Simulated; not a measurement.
# The cluster Hf₂Se₄: the relaxed shape and its frontier levels

What does the cluster Hf₂Se₄ look like as a singlet, and where do its frontier electrons sit?

The runs use an electronic-structure code, Gaussian basis; RKS PBE0-D4/def2-TZVP.

Levels to be run: a search for the lowest solution at PBE0-D4/def2-SVP; a single point at PBE0-D4/def2-TZVP.

5 further runs of the same task are left out: 3 that didn't finish, 2 set aside as unsound or not needed. Runs told in other sessions of the task aren't counted.

### Step 1. The geometry

The geometry is that of the singlet, from an earlier relaxation (PBE-D4/def2-SVP). At that level it is the lowest of the isomers that a small search found.

6 atoms, charge 0, spin multiplicity 1.

Atoms are counted from 1 here; the program's logs count them from 0.

Bond lengths: Hf1–Se4 2.556 Å, Hf1–Se5 2.556 Å, Hf1–Se6 2.362 Å, Hf2–Se3 2.362 Å, Hf2–Se4 2.556 Å, Hf2–Se5 2.556 Å. Angles: Se4–Hf1–Se5 95.5°, Se4–Hf1–Se6 109.9°, Se5–Hf1–Se6 110.0°, Se3–Hf2–Se4 110.1°, Se3–Hf2–Se5 110.0°, Se4–Hf2–Se5 95.5°, Hf1–Se4–Hf2 84.5°, Hf1–Se5–Hf2 84.5°.

Hf takes a core potential in the def2 sets. No spin-orbit coupling is included.

Bonds by kind at the end (by distance):

```
 bond  count  shortest (Å)  longest (Å)
Hf–Se      6         2.362        2.556
```

### Step 2. Searching for the lowest solution, PBE0-D4/def2-SVP

start.molden holds the orbitals of an earlier run on this state, given as this run's starting guess.

The input, in.yaml:

```yaml
crystal:
  periodic: [false, false, false]
  atoms:
    - {symbol: Hf, position_ang: [1.610281, -0.601512, -0.077373]}
    - {symbol: Hf, position_ang: [-1.605597, 0.599807, 0.077241]}
    - {symbol: Se, position_ang: [-2.671292, 0.938284, 2.157699]}
    - {symbol: Se, position_ang: [0.666653, 1.770672, 0.055197]}
    - {symbol: Se, position_ang: [-0.661991, -1.772587, -0.047378]}
    - {symbol: Se, position_ang: [2.661955, -0.934664, -2.165376]}
basis:
  gaussian: {orbitals: def2-SVP, initial_orbitals: start.molden}
hamiltonian: {xc: pbe0, dispersion: d4}
output: {orbitals: {seedname: orbitals}}
```

The run is started by

```console
$ dft run in.yaml --threads 4 --pin off --events-out ev --progress --plain --max-ram 4787MiB
```

What it wrote:

```text
Functional definition: PBE0
  name "PBE0"
  cite "Adamo & Barone, J. Chem. Phys. 110, 6158 (1999) doi:10.1063/1.478522"
  cite "Perdew, Burke & Ernzerhof, Phys. Rev. Lett. 77, 3865 (1996) doi:10.1103/PhysRevLett.77.3865"
  parent pbe
  parameter a = 0.25
  parameter kappa = 0.804
  parameter beta = 0.06672455060314922
  exchange = (1 - a)*pbe_x(kappa = kappa, mu = beta*pi^2/3) + a*exact_x
  correlation = pbe_c(beta = beta)
1876 factors; integrals over basis functions are off by at most 7.3e-4 eV
mean field evaluation 1: about -263892.8795 eV, gradient 1.4e3 eV
mean field evaluation 2: about -263915.4077 eV, gradient 4.8e1 eV
mean field evaluation 4: about -263946.3545 eV, gradient 1.9e1 eV
mean field evaluation 8: about -263955.2111 eV, gradient 3.2e-1 eV
mean field evaluation 16: about -263954.9380 eV, gradient 8.7e0 eV
mean field -263955.21200333 eV, -9700.1751258538 hartree, gradient 1.8e-5 eV, S^2 0.000000; 1 other end points of the search recorded, 0 dependent functions left out
reference -263955.21204768 eV, -9700.1751274836 hartree; 80, 80 occupied and 112, 112 virtual orbitals, 1876 factors
Total energy: -263955.53192937 eV, -9700.1868829188 hartree
```

Run time: 13 s. Hardware: 4 threads of Arm Neoverse V2, shared host; peak memory 0.73 GiB.

Report: HOMO -6.53 eV, LUMO -3.34 eV.

### Step 3. Single point, PBE0-D4/def2-TZVP

Edit in.yaml of step 2 so:

```diff
@@ -10,4 +10,5 @@
 basis:
-  gaussian: {orbitals: def2-SVP, initial_orbitals: start.molden}
+  gaussian: {orbitals: def2-TZVP, initial_orbitals: start.molden}
 hamiltonian: {xc: pbe0, dispersion: d4}
+scf: {omitted_lower_state_checks: [starts]}
 output: {orbitals: {seedname: orbitals}}
```

Same command.

What it wrote:

```text
Functional definition: PBE0
  name "PBE0"
  cite "Adamo & Barone, J. Chem. Phys. 110, 6158 (1999) doi:10.1063/1.478522"
  cite "Perdew, Burke & Ernzerhof, Phys. Rev. Lett. 77, 3865 (1996) doi:10.1103/PhysRevLett.77.3865"
  parent pbe
  parameter a = 0.25
  parameter kappa = 0.804
  parameter beta = 0.06672455060314922
  exchange = (1 - a)*pbe_x(kappa = kappa, mu = beta*pi^2/3) + a*exact_x
  correlation = pbe_c(beta = beta)
these checks for a lower state are left out or cut short: starts
2434 factors; their error is unknown
mean field evaluation 1: about -263984.6083 eV, gradient 2.3e2 eV
mean field evaluation 2: about -263986.0750 eV, gradient 3.9e0 eV
mean field evaluation 4: about -263987.8220 eV, gradient 7.4e-1 eV
mean field evaluation 8: about -263987.8226 eV, gradient 2.2e-5 eV
mean field -263987.82256110 eV, -9701.3735417477 hartree, gradient 2.2e-5 eV, S^2 0.000000; 0 other end points of the search recorded, 0 dependent functions left out
reference -263987.82259273 eV, -9701.3735429100 hartree; 80, 80 occupied and 192, 192 virtual orbitals, 2434 factors
Total energy: -263988.14247442 eV, -9701.3852983452 hartree
Checks for a lower state left out: starts
```

Wall time 17 s (4 threads of Arm Neoverse V2, shared host); peak memory 1.5 GiB.

HOMO -6.51 eV, LUMO -3.33 eV.

Mulliken charges, from this run's orbitals:

```
atom  value (e)
 Hf1       0.88
 Hf2       0.88
 Se3      -0.42
 Se4      -0.47
 Se5      -0.47
 Se6      -0.42
```

Largest Mayer bond orders: Hf1–Se6 2.25; Hf2–Se3 2.25; Hf1–Se4 1.12; Hf1–Se5 1.12; Hf2–Se4 1.12; Hf2–Se5 1.12.

### Step 4. Outcome

| quantity | value |
| --- | --- |
| point group | C2h |
| commonest bond | Hf–Se, 6 of mean length 2.491 Å |
| HOMO, LUMO at PBE0-D4/def2-TZVP | -6.51, -3.33 eV |

What this shows: No usable vibrations, so a minimum isn't proven. Whether this spin is the lowest isn't tested here.
